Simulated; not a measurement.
**Sn: a two-dimensional strain map**

The task, for Sn: map the energy over biaxial and axial strain.

Method: DFT r2SCAN, scalar-relativistic, plane waves, PAW.

## Step 1: Starting point

It takes space group I4/mmm (No. 139, tetragonal). The conventional cell has a = 3.182 Å, b = 3.182 Å, c = 5.831 Å, α = 90.00°, β = 90.00°, γ = 90.00°. Around Sn (site symmetry 4/mmm) lie 4 Sn at 3.18 Å.

As a file:

```cif
data_structure
_symmetry_space_group_name_H-M 'P 1'
_symmetry_Int_Tables_number 1
_cell_length_a 3.6827
_cell_length_b 3.6827
_cell_length_c 3.6827
_cell_angle_alpha 128.816
_cell_angle_beta 128.816
_cell_angle_gamma 75.306
_cell_volume 29.51
loop_
_atom_site_label
_atom_site_type_symbol
_atom_site_fract_x
_atom_site_fract_y
_atom_site_fract_z
_atom_site_occupancy
Sn1 Sn 0.00000 0.00000 0.00000 1
```

No relaxation comes first: the listed cell is the starting point.

## Step 2: Zero of energy

The reference gives a free energy of -6038.3664 eV, pressure -2.79 GPa, largest force 0.000 eV/Å and gap on the mesh none (metal). It was computed beforehand with the settings of the runs below.

## Step 3: Setting up a two-dimensional strain map

The cell is strained by p along both x and y and by q along z, with fractional coordinates fixed.

## Step 4: p = -0.030, q = -0.030

File input.yaml:

```yaml
crystal:
  lattice:
    - [-1.5430275, 1.5430275, 2.8281805]
    - [1.5430275, -1.5430275, 2.8281805]
    - [1.5430275, 1.5430275, -2.8281805]
  atoms:
    - { symbol: Sn, position: [0.0, 0.0, 0.0] }
basis:
  ecutwfc: 500
kpoints:
  mp_grid: { grid: [20, 20, 20] }
hamiltonian:
  xc: r2scan
scf:
  occupations: { method: gaussian, width: 0.15 }
output:
  forces: true
  stress: true
  eigenvalues: true
```

Run with:

```bash
dft run input.yaml --threads 1 --pin off --max-ram 2560MiB --backend cpu --events-out ev --progress --plain --runs-dir out
```

The log of the run (excerpt; [...] marks lines left out):

```text
Warning: RAYON_NUM_THREADS=1 ignored (pool sized by the plan → 1); use --threads N
[...]
Pseudopotentials: kind: paw
Pseudopotential: Sn, paw, valence charge 14, recommended cutoff 500 eV (meta_gga), Sn.paw
Functional definition: r2SCAN
[...]
Crystal: 1 atoms, lattice volume = 26.935 Å³
Basis set: ecut = 500 eV, 687 PW (Γ), exchange–correlation on 108×108×108 points (64 copies of the dense FFT grid, shifted against one another)
Bands: 11, of which v1, the nominal top of the filled ones, is band 7 counted from 1 (6 counted from 0)
Symmetry: 16 space group operations
Space group: I4/mmm (ITA 139), of the structure as read, at distance tolerance 3.0e-5 Å
k-points: 641 of 8000
[...]
SCF converged after 6 iterations
Free energy (F): -6038.380154 eV
[...]
E sigma→0 (E₀):  -6038.377235 eV
Entropy (-TS):   -0.005838 eV (-5.838 meV/atom)
Fermi energy:    10.992281 eV
[...]
--- Forces (eV/Å), atoms counted from 1 ---
  atom   1  Sn    -0.00000000     0.00000000     0.00000000
[...]
--- Stress (GPa, compression-positive) ---
        2.209959       0.000000       0.000000
        0.000000       2.209959       0.000000
       -0.000000      -0.000000      -0.098851
  P = ⅓ Tr σ = 1.4404 GPa (14.404 kbar)
--- Band table (eV; the first three rows and the last of 641) ---
  k-point 0: bands = ["-11.5402", "-11.4221", "-11.3009", "-11.3009", "-11.1817", "-0.8314", "17.7161", "19.4108", "19.4108", "22.7195", "22.9664"]
[...]
```

Wall time 23 s (1 thread of Arm Neoverse V1, shared host); peak memory 0.57 GiB.

## Step 5: Point p = -0.030, q = 0.000

File input.yaml:

```yaml
crystal:
  lattice:
    - [-1.5430275, 1.5430275, 2.91565]
    - [1.5430275, -1.5430275, 2.91565]
    - [1.5430275, 1.5430275, -2.91565]
  atoms:
    - { symbol: Sn, position: [0.0, 0.0, 0.0] }
basis:
  ecutwfc: 500
kpoints:
  mp_grid: { grid: [20, 20, 20] }
hamiltonian:
  xc: r2scan
scf:
  occupations: { method: gaussian, width: 0.15 }
output:
  forces: true
  stress: true
  eigenvalues: true
  write_density: true
  write_potential: true
  elf: true
  volumetric_format: npy
```

Run with:

```bash
dft run input.yaml --threads 1 --pin off --max-ram 2560MiB --backend cpu --events-out ev --progress --plain --runs-dir out
```

The log of the run (excerpt; [...] marks lines left out):

```text
[...]
SCF converged after 6 iterations
Free energy (F): -6038.374880 eV
[...]
E sigma→0 (E₀):  -6038.371836 eV
Entropy (-TS):   -0.006089 eV (-6.089 meV/atom)
Fermi energy:    10.510041 eV
[...]
--- Forces (eV/Å), atoms counted from 1 ---
  atom   1  Sn    -0.00000000     0.00000000     0.00000000
[...]
--- Stress (GPa, compression-positive) ---
        1.065057      -0.000000       0.000000
       -0.000000       1.065057       0.000000
        0.000000       0.000000      -1.818958
  P = ⅓ Tr σ = 0.1037 GPa (1.037 kbar)
--- Band table (eV; the first three rows and the last of 641) ---
  k-point 0: bands = ["-11.9871", "-11.8772", "-11.7399", "-11.7399", "-11.6223", "-1.0661", "16.5067", "18.7683", "18.7683", "21.3315", "22.3810"]
[...]
```

Run time: 31 s. Hardware: 1 thread of Arm Neoverse V1, shared host; peak memory 0.57 GiB.

The maps below are laid out on this run's own conventional cell (a, b, c = 3.086, 3.086, 5.831 Å).

Density in a lattice plane of the grid's cell (edges 3.09 and 5.83 Å, at 0.000 of the third edge), which holds Sn.

Ten even steps from '0' (0.06 e/Å³) to '9' (16.61 e/Å³):
```
642000000024
210000000001
000000000000
000000000000
000000000000
000000000000
000000000000
000000000000
000000000000
000000000000
000000000000
000000000000
000000000000
000000000000
000000000000
000000000000
000000000000
210000000001
642000000024
973000000037
```
Columns run along the first of these edges and rows up along the second, over one cell in 12 and 20 even steps from the bottom left corner. Atoms in the plane (fractional): Sn at (0.00, 0.00).

ELF in the same plane.

Values, 12 rows by 6 columns:
```
0.08 0.24 0.35 0.45 0.35 0.24
0.33 0.32 0.37 0.31 0.37 0.32
0.31 0.29 0.23 0.21 0.23 0.29
0.12 0.15 0.25 0.31 0.25 0.15
0.08 0.18 0.38 0.45 0.38 0.18
0.08 0.20 0.42 0.49 0.42 0.20
0.08 0.18 0.38 0.45 0.38 0.18
0.12 0.15 0.25 0.31 0.25 0.15
0.31 0.29 0.23 0.21 0.23 0.29
0.33 0.32 0.37 0.31 0.37 0.32
0.08 0.24 0.35 0.45 0.35 0.24
0.00 0.09 0.35 0.49 0.35 0.09
```
Columns run along the first of these edges and rows up along the second, over one cell in 6 and 12 even steps from the bottom left corner. Atoms in the plane (fractional): Sn at (0.00, 0.00).

Both are smooth fields of the valence electrons: close to the nuclei they are not physical.

Outside the cores ELF peaks at 0.49 on the Sn–Sn line, 1.5 Å from Sn.

## Step 6: p = -0.030, q = 0.030

File input.yaml:

```yaml
crystal:
  lattice:
    - [-1.5430275, 1.5430275, 3.0031195]
    - [1.5430275, -1.5430275, 3.0031195]
    - [1.5430275, 1.5430275, -3.0031195]
  atoms:
    - { symbol: Sn, position: [0.0, 0.0, 0.0] }
basis:
  ecutwfc: 500
kpoints:
  mp_grid: { grid: [20, 20, 20] }
hamiltonian:
  xc: r2scan
scf:
  occupations: { method: gaussian, width: 0.15 }
output:
  forces: true
  stress: true
  eigenvalues: true
```

Run with:

```bash
dft run input.yaml --threads 1 --pin off --max-ram 2560MiB --backend cpu --events-out ev --progress --plain --runs-dir out
```

The log of the run (excerpt; [...] marks lines left out):

```text
[...]
SCF converged after 6 iterations
Free energy (F): -6038.362332 eV
[...]
E sigma→0 (E₀):  -6038.358918 eV
Entropy (-TS):   -0.006827 eV (-6.827 meV/atom)
Fermi energy:    10.054141 eV
[...]
--- Forces (eV/Å), atoms counted from 1 ---
  atom   1  Sn    -0.00000000    -0.00000000     0.00000000
[...]
--- Stress (GPa, compression-positive) ---
        0.086579       0.000000      -0.000000
        0.000000       0.086579       0.000000
        0.000000       0.000000      -2.931979
  P = ⅓ Tr σ = -0.9196 GPa (-9.196 kbar)
--- Band table (eV; the first three rows and the last of 641) ---
  k-point 0: bands = ["-12.4079", "-12.3049", "-12.1551", "-12.1551", "-12.0384", "-1.2924", "15.3680", "18.1725", "18.1725", "20.0621", "21.7800"]
[...]
```

It took 26 s on 1 thread of Arm Neoverse V1, shared host; peak memory 0.61 GiB.

## Step 7: Point p = 0.000, q = -0.030

Changes to input.yaml since step 6:

```diff
@@ -2,5 +2,5 @@
   lattice:
-    - [-1.5430275, 1.5430275, 3.0031195]
-    - [1.5430275, -1.5430275, 3.0031195]
-    - [1.5430275, 1.5430275, -3.0031195]
+    - [-1.59075, 1.59075, 2.8281805]
+    - [1.59075, -1.59075, 2.8281805]
+    - [1.59075, 1.59075, -2.8281805]
   atoms:
```

Run with:

```bash
dft run input.yaml --threads 1 --pin off --max-ram 2560MiB --backend cpu --events-out ev --progress --plain --runs-dir out
```

The log of the run (excerpt; [...] marks lines left out):

```text
[...]
SCF converged after 6 iterations
Free energy (F): -6038.382857 eV
[...]
E sigma→0 (E₀):  -6038.379881 eV
Entropy (-TS):   -0.005952 eV (-5.952 meV/atom)
Fermi energy:    10.107941 eV
[...]
--- Forces (eV/Å), atoms counted from 1 ---
  atom   1  Sn    -0.00000000     0.00000000     0.00000000
[...]
--- Stress (GPa, compression-positive) ---
       -1.477732       0.000000      -0.000000
        0.000000      -1.477732      -0.000000
        0.000000       0.000000      -2.427433
  P = ⅓ Tr σ = -1.7943 GPa (-17.943 kbar)
--- Band table (eV; the first three rows and the last of 641) ---
  k-point 0: bands = ["-12.3412", "-12.2555", "-12.1741", "-12.1741", "-12.0739", "-1.2570", "16.7957", "17.9517", "17.9517", "21.6921", "21.8503"]
[...]
```

Wall time 26 s (1 thread of Arm Neoverse V1, shared host); peak memory 0.57 GiB.

## Step 8: Point p = 0.000, q = 0.030

Changes to input.yaml since step 7:

```diff
@@ -2,5 +2,5 @@
   lattice:
-    - [-1.59075, 1.59075, 2.8281805]
-    - [1.59075, -1.59075, 2.8281805]
-    - [1.59075, 1.59075, -2.8281805]
+    - [-1.59075, 1.59075, 3.0031195]
+    - [1.59075, -1.59075, 3.0031195]
+    - [1.59075, 1.59075, -3.0031195]
   atoms:
```

Run with:

```bash
dft run input.yaml --threads 1 --pin off --max-ram 2560MiB --backend cpu --events-out ev --progress --plain --runs-dir out
```

The log of the run (excerpt; [...] marks lines left out):

```text
[...]
SCF converged after 6 iterations
Free energy (F): -6038.343994 eV
[...]
E sigma→0 (E₀):  -6038.340623 eV
Entropy (-TS):   -0.006743 eV (-6.743 meV/atom)
Fermi energy:    9.224788 eV
[...]
--- Forces (eV/Å), atoms counted from 1 ---
  atom   1  Sn    -0.00000000     0.00000000     0.00000000
[...]
--- Stress (GPa, compression-positive) ---
       -3.121330       0.000000       0.000000
        0.000000      -3.121330       0.000000
        0.000000       0.000000      -4.453405
  P = ⅓ Tr σ = -3.5654 GPa (-35.654 kbar)
--- Band table (eV; the first three rows and the last of 641) ---
  k-point 0: bands = ["-13.1635", "-13.0943", "-12.9859", "-12.9859", "-12.8856", "-1.6883", "14.6458", "16.7619", "16.7619", "19.5627", "20.4849"]
[...]
```

Wall time 27 s (1 thread of Arm Neoverse V1, shared host); peak memory 0.62 GiB.

## Step 9: p = 0.030, q = -0.030

File input.yaml:

```yaml
crystal:
  lattice:
    - [-1.6384725, 1.6384725, 2.8281805]
    - [1.6384725, -1.6384725, 2.8281805]
    - [1.6384725, 1.6384725, -2.8281805]
  atoms:
    - { symbol: Sn, position: [0.0, 0.0, 0.0] }
basis:
  ecutwfc: 500
kpoints:
  mp_grid: { grid: [20, 20, 20] }
hamiltonian:
  xc: r2scan
scf:
  occupations: { method: gaussian, width: 0.15 }
output:
  forces: true
  stress: true
  eigenvalues: true
  write_density: true
  write_potential: true
  elf: true
  volumetric_format: npy
```

Run with:

```bash
dft run input.yaml --threads 1 --pin off --max-ram 2560MiB --backend cpu --events-out ev --progress --plain --runs-dir out
```

The log of the run (excerpt; [...] marks lines left out):

```text
[...]
SCF converged after 6 iterations
Free energy (F): -6038.352157 eV
[...]
E sigma→0 (E₀):  -6038.349066 eV
Entropy (-TS):   -0.006183 eV (-6.183 meV/atom)
Fermi energy:    9.296311 eV
[...]
--- Forces (eV/Å), atoms counted from 1 ---
  atom   1  Sn    -0.00000000     0.00000000     0.00000000
[...]
--- Stress (GPa, compression-positive) ---
       -3.973982       0.000000       0.000000
        0.000000      -3.973982       0.000000
        0.000000      -0.000000      -4.275258
  P = ⅓ Tr σ = -4.0744 GPa (-40.744 kbar)
--- Band table (eV; the first three rows and the last of 641) ---
  k-point 0: bands = ["-13.0958", "-13.0339", "-12.9814", "-12.9814", "-12.8977", "-1.6508", "15.8395", "16.6108", "16.6108", "20.5027", "20.8295"]
[...]
```

It took 35 s on 1 thread of Arm Neoverse V1, shared host; peak memory 0.58 GiB.

The maps below are laid out on this run's own conventional cell (a, b, c = 3.277, 3.277, 5.656 Å).

Density in a lattice plane of the grid's cell (edges 3.28 and 5.66 Å, at 0.000 of the third edge), which holds Sn.

Ten even steps from ' ' (0.05 e/Å³) to '@' (16.59 e/Å³):
```
**++::                  ::++
::....                  ....
                            
                            
                            
                            
                            
                            
                            
                            
                            
                            
                            
                            
                            
                            
                            
::....                  ....
**++::                  ::++
@@##--..              ..--##
```
Columns run along the first of these edges and rows up along the second, over one cell in 14 and 20 even steps from the bottom left corner. Atoms in the plane (fractional): Sn at (0.00, 0.00).

ELF in the same plane.

Ten even steps from '0' (0.00) to '9' (0.43):
```
00267899987620
23677898987763
77778877788777
77788755578877
77766544456677
54444455544444
22334567654332
12245788875422
11346899986431
11357899987531
11346899986431
12245788875422
22334567654332
54444455544444
77766544456677
77788755578877
77778877788777
23677898987763
00267899987620
00157899987510
```
Columns run along the first of these edges and rows up along the second, over one cell in 14 and 20 even steps from the bottom left corner. Atoms in the plane (fractional): Sn at (0.00, 0.00).

Both are smooth fields of the valence electrons: close to the nuclei they are not physical.

## Step 10: Point p = 0.030, q = 0.000

File input.yaml:

```yaml
crystal:
  lattice:
    - [-1.6384725, 1.6384725, 2.91565]
    - [1.6384725, -1.6384725, 2.91565]
    - [1.6384725, 1.6384725, -2.91565]
  atoms:
    - { symbol: Sn, position: [0.0, 0.0, 0.0] }
basis:
  ecutwfc: 500
kpoints:
  mp_grid: { grid: [20, 20, 20] }
hamiltonian:
  xc: r2scan
scf:
  occupations: { method: gaussian, width: 0.15 }
output:
  forces: true
  stress: true
  eigenvalues: true
```

Run with:

```bash
dft run input.yaml --threads 1 --pin off --max-ram 2560MiB --backend cpu --events-out ev --progress --plain --runs-dir out
```

The log of the run (excerpt; [...] marks lines left out):

```text
Warning: RAYON_NUM_THREADS=1 ignored (pool sized by the plan → 1); use --threads N
[...]
[... 3 set-up lines as earlier in the session ...]
[...]
Crystal: 1 atoms, lattice volume = 31.309 Å³
Basis set: ecut = 500 eV, 787 PW (Γ), exchange–correlation on 120×120×120 points (64 copies of the dense FFT grid, shifted against one another)
[...]
Fermi energy:    8.873092 eV
[...]
--- Forces (eV/Å), atoms counted from 1 ---
  atom   1  Sn    -0.00000000     0.00000000    -0.00000000
[...]
--- Stress (GPa, compression-positive) ---
       -4.761918       0.000000       0.000000
        0.000000      -4.761918       0.000000
       -0.000000      -0.000000      -4.908294
  P = ⅓ Tr σ = -4.8107 GPa (-48.107 kbar)
--- Band table (eV; the first three rows and the last of 641) ---
  k-point 0: bands = ["-13.4988", "-13.4441", "-13.3780", "-13.3780", "-13.2949", "-1.8575", "14.8575", "16.0164", "16.0164", "19.8933", "20.3339"]
[...]
```

Wall time 27 s (1 thread of Arm Neoverse V1, shared host); peak memory 0.63 GiB.

## Step 11: At p = 0.030, q = 0.030

Changes to input.yaml since step 10:

```diff
@@ -2,5 +2,5 @@
   lattice:
-    - [-1.6384725, 1.6384725, 2.91565]
-    - [1.6384725, -1.6384725, 2.91565]
-    - [1.6384725, 1.6384725, -2.91565]
+    - [-1.6384725, 1.6384725, 3.0031195]
+    - [1.6384725, -1.6384725, 3.0031195]
+    - [1.6384725, 1.6384725, -3.0031195]
   atoms:
```

Run with:

```bash
dft run input.yaml --threads 1 --pin off --max-ram 2560MiB --backend cpu --events-out ev --progress --plain --runs-dir out
```

The log of the run (excerpt; [...] marks lines left out):

```text
[...]
SCF converged after 6 iterations
Free energy (F): -6038.294484 eV
[...]
E sigma→0 (E₀):  -6038.291133 eV
Entropy (-TS):   -0.006703 eV (-6.703 meV/atom)
Fermi energy:    8.471492 eV
[...]
--- Forces (eV/Å), atoms counted from 1 ---
  atom   1  Sn     0.00000000     0.00000000     0.00000000
[...]
--- Stress (GPa, compression-positive) ---
       -5.298635      -0.000000      -0.000000
       -0.000000      -5.298635       0.000000
       -0.000000       0.000000      -5.532801
  P = ⅓ Tr σ = -5.3767 GPa (-53.767 kbar)
--- Band table (eV; the first three rows and the last of 641) ---
  k-point 0: bands = ["-13.8777", "-13.8318", "-13.7545", "-13.7545", "-13.6695", "-2.0566", "13.8994", "15.4667", "15.4667", "19.0911", "19.3296"]
[...]
```

Wall time 27 s (1 thread of Arm Neoverse V1, shared host); peak memory 0.63 GiB.

## Step 12: p = -0.030, q = -0.015

Changes to input.yaml since step 11:

```diff
@@ -2,5 +2,5 @@
   lattice:
-    - [-1.6384725, 1.6384725, 3.0031195]
-    - [1.6384725, -1.6384725, 3.0031195]
-    - [1.6384725, 1.6384725, -3.0031195]
+    - [-1.5430275, 1.5430275, 2.87191525]
+    - [1.5430275, -1.5430275, 2.87191525]
+    - [1.5430275, 1.5430275, -2.87191525]
   atoms:
```

Run with:

```bash
dft run input.yaml --threads 1 --pin off --max-ram 2560MiB --backend cpu --events-out ev --progress --plain --runs-dir out
```

The log of the run (excerpt; [...] marks lines left out):

```text
Warning: RAYON_NUM_THREADS=1 ignored (pool sized by the plan → 1); use --threads N
[...]
[... 3 set-up lines as earlier in the session ...]
[...]
Crystal: 1 atoms, lattice volume = 27.351 Å³
Basis set: ecut = 500 eV, 711 PW (Γ), exchange–correlation on 108×108×108 points (64 copies of the dense FFT grid, shifted against one another)
[...]
Fermi energy:    10.749930 eV
[...]
--- Forces (eV/Å), atoms counted from 1 ---
  atom   1  Sn    -0.00000000     0.00000000     0.00000000
[...]
--- Stress (GPa, compression-positive) ---
        1.613004       0.000000      -0.000000
        0.000000       1.613004      -0.000000
        0.000000       0.000000      -1.046084
  P = ⅓ Tr σ = 0.7266 GPa (7.266 kbar)
--- Band table (eV; the first three rows and the last of 641) ---
  k-point 0: bands = ["-11.7670", "-11.6531", "-11.5234", "-11.5234", "-11.4052", "-0.9499", "17.1032", "19.0834", "19.0834", "22.0099", "22.6981"]
[...]
```

Wall time 24 s (1 thread of Arm Neoverse V1, shared host); peak memory 0.56 GiB.

## Step 13: At p = -0.030, q = 0.015

Changes to input.yaml since step 12:

```diff
@@ -2,5 +2,5 @@
   lattice:
-    - [-1.5430275, 1.5430275, 2.87191525]
-    - [1.5430275, -1.5430275, 2.87191525]
-    - [1.5430275, 1.5430275, -2.87191525]
+    - [-1.5430275, 1.5430275, 2.95938475]
+    - [1.5430275, -1.5430275, 2.95938475]
+    - [1.5430275, 1.5430275, -2.95938475]
   atoms:
```

Run with:

```bash
dft run input.yaml --threads 1 --pin off --max-ram 2560MiB --backend cpu --events-out ev --progress --plain --runs-dir out
```

The log of the run (excerpt; [...] marks lines left out):

```text
[...]
SCF converged after 6 iterations
Free energy (F): -6038.369325 eV
[...]
E sigma→0 (E₀):  -6038.366117 eV
Entropy (-TS):   -0.006414 eV (-6.414 meV/atom)
Fermi energy:    10.275531 eV
[...]
--- Forces (eV/Å), atoms counted from 1 ---
  atom   1  Sn    -0.00000000     0.00000000     0.00000000
[...]
--- Stress (GPa, compression-positive) ---
        0.554211      -0.000000       0.000000
       -0.000000       0.554211       0.000000
        0.000000      -0.000000      -2.433636
  P = ⅓ Tr σ = -0.4417 GPa (-4.417 kbar)
--- Band table (eV; the first three rows and the last of 641) ---
  k-point 0: bands = ["-12.2007", "-12.0943", "-11.9504", "-11.9504", "-11.8333", "-1.1802", "15.9280", "18.4648", "18.4648", "20.6826", "22.0751"]
[...]
```

Run time: 24 s. Hardware: 1 thread of Arm Neoverse V1, shared host; peak memory 0.57 GiB.

## Step 14: At p = -0.015, q = -0.030

Changes to input.yaml since step 13:

```diff
@@ -2,5 +2,5 @@
   lattice:
-    - [-1.5430275, 1.5430275, 2.95938475]
-    - [1.5430275, -1.5430275, 2.95938475]
-    - [1.5430275, 1.5430275, -2.95938475]
+    - [-1.56688875, 1.56688875, 2.8281805]
+    - [1.56688875, -1.56688875, 2.8281805]
+    - [1.56688875, 1.56688875, -2.8281805]
   atoms:
```

Run with:

```bash
dft run input.yaml --threads 1 --pin off --max-ram 2560MiB --backend cpu --events-out ev --progress --plain --runs-dir out
```

The log of the run (excerpt; [...] marks lines left out):

```text
[...]
SCF converged after 6 iterations
Free energy (F): -6038.386349 eV
[...]
E sigma→0 (E₀):  -6038.383373 eV
Entropy (-TS):   -0.005953 eV (-5.953 meV/atom)
Fermi energy:    10.538538 eV
[...]
--- Forces (eV/Å), atoms counted from 1 ---
  atom   1  Sn    -0.00000000     0.00000000     0.00000000
[...]
--- Stress (GPa, compression-positive) ---
        0.217075       0.000000      -0.000000
        0.000000       0.217075       0.000000
        0.000000       0.000000      -1.318932
  P = ⅓ Tr σ = -0.2949 GPa (-2.949 kbar)
--- Band table (eV; the first three rows and the last of 641) ---
  k-point 0: bands = ["-11.9459", "-11.8452", "-11.7455", "-11.7455", "-11.6361", "-1.0482", "17.2617", "18.6659", "18.6659", "22.3403", "22.3960"]
[...]
```

It took 24 s on 1 thread of Arm Neoverse V1, shared host; peak memory 0.57 GiB.

(Part 1 of 2 ends here.)
